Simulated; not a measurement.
**Al3B2Sb: one candidate of a structure search**

The task: take a trial cell of Al3B2Sb to zero force and stress.

Method: DFT PBE, scalar-relativistic, plane waves, PAW.

### 1 The starting structure

The structure is tetragonal, space group P-4m2 (No. 115). Conventional cell: a = 3.385 Å, b = 3.385 Å, c = 7.354 Å, α = 90.00°, β = 90.00°, γ = 90.00°. Al (site symmetry 2mm) is surrounded by 5 B at 2.53 to 2.67 Å. Al (site symmetry -4m2) is surrounded by 4 Sb at 2.39 Å and 4 B at 2.57 Å. B (site symmetry 2mm) is surrounded by 7 Al at 2.53 to 2.67 Å and 2 Sb at 2.57 Å. Sb (site symmetry -4m2) has 4 Al at 2.39 Å and 4 B at 2.57 Å as nearest neighbours.

As a file:

```
CELL_PARAMETERS angstrom
3.38451 0.00000 0.00000
0.00000 3.38451 0.00000
0.00000 0.00000 7.35388
ATOMIC_POSITIONS crystal
Al 0.50000 0.00000 0.62505
Al 0.00000 0.50000 0.37495
Al 0.50000 0.50000 0.00000
B 0.50000 0.00000 0.26261
B 0.00000 0.50000 0.73739
Sb 0.00000 0.00000 0.00000
```

Recipe of the guess: species swapped into a database cell of Ti2CuSb3 (P-4m2, No. 115), with B on the Ti sites, Sb on the Cu sites and Al on the Sb sites. Lengths come from tabulated atomic sizes and are only a guess.

### 2 The guess as it stands, on a coarse mesh

Input file input.yaml:

```yaml
crystal:
  lattice:
    - [3.38451396, 0.0, 0.0]
    - [0.0, 3.38451396, 0.0]
    - [0.0, 0.0, 7.35388441]
  atoms:
    - { symbol: Al, position: [0.5, 0.0, 0.62505198] }
    - { symbol: Al, position: [0.0, 0.5, 0.37494802] }
    - { symbol: Al, position: [0.5, 0.5, 0.0] }
    - { symbol: B, position: [0.5, 0.0, 0.26260599] }
    - { symbol: B, position: [0.0, 0.5, 0.73739401] }
    - { symbol: Sb, position: [0.0, 0.0, 0.0] }
basis:
  ecutwfc: 420
kpoints:
  mp_grid: { grid: [6, 6, 4] }
hamiltonian:
  xc: pbe
scf:
  occupations: { method: gaussian, width: 0.1 }
  lower_state_search: "off"
output:
  forces: true
  stress: true
  eigenvalues: true
```

Started as:

```bash
dft run input.yaml --threads 1 --pin off --max-ram 2560MiB --backend cpu --events-out ev --progress --plain --runs-dir out
```

Standard output, shortened:

```text
Warning: RAYON_NUM_THREADS=1 ignored (pool sized by the plan → 1); use --threads N
[...]
Pseudopotentials: kind: paw
Pseudopotential: Al, paw, valence charge 3, recommended cutoff 420 eV (normal), Al.paw
Pseudopotential: B, paw, valence charge 3, recommended cutoff 420 eV (normal), B.paw
Pseudopotential: Sb, paw, valence charge 15, recommended cutoff 420 eV (normal), Sb.paw
Functional definition: PBE
[...]
Crystal: 6 atoms, lattice volume = 84.238 Å³
Basis set: ecut = 420 eV, 1649 PW (Γ), exchange–correlation on 48×48×100 points (8 copies of the dense FFT grid, shifted against one another)
Bands: 21, of which v1, the nominal top of the filled ones, is band 15 counted from 1 (14 counted from 0)
Symmetry: 8 space group operations
[...]
SCF converged after 6 iterations
Free energy (F): -8401.987245 eV
[...]
E sigma→0 (E₀):  -8401.975538 eV
Entropy (-TS):   -0.023414 eV (-3.902 meV/atom)
Fermi energy:    10.541519 eV
[...]
--- Forces (eV/Å), atoms counted from 1 ---
  atom   1  Al     0.00000000     0.00000000    -0.22554889
  atom   2  Al     0.00000000     0.00000000     0.22554889
  atom   3  Al    -0.00000000     0.00000000     0.00000000
  atom   4  B      0.00000000     0.00000000     1.81786256
  atom   5  B      0.00000000     0.00000000    -1.81786256
  atom   6  Sb     0.00000000     0.00000000     0.00000000
[...]
--- Stress (GPa, compression-positive) ---
       23.055634       0.000000       0.000000
        0.000000      23.055634       0.000000
        0.000000       0.000000      -3.517193
  P = ⅓ Tr σ = 14.1980 GPa (141.980 kbar)
--- Band table (eV; the first three rows and the last of 30) ---
[... band rows left out ...]
[...]
```

It took 7.1 s on 1 thread of Intel Xeon at 2.70GHz, shared host; peak memory 0.35 GiB.

From the probe: pressure 14.2 GPa, largest force 1.82 eV/Å, gap on this mesh none (metal). A cheap, loose relaxation comes first.

[end of part 1 of 3]
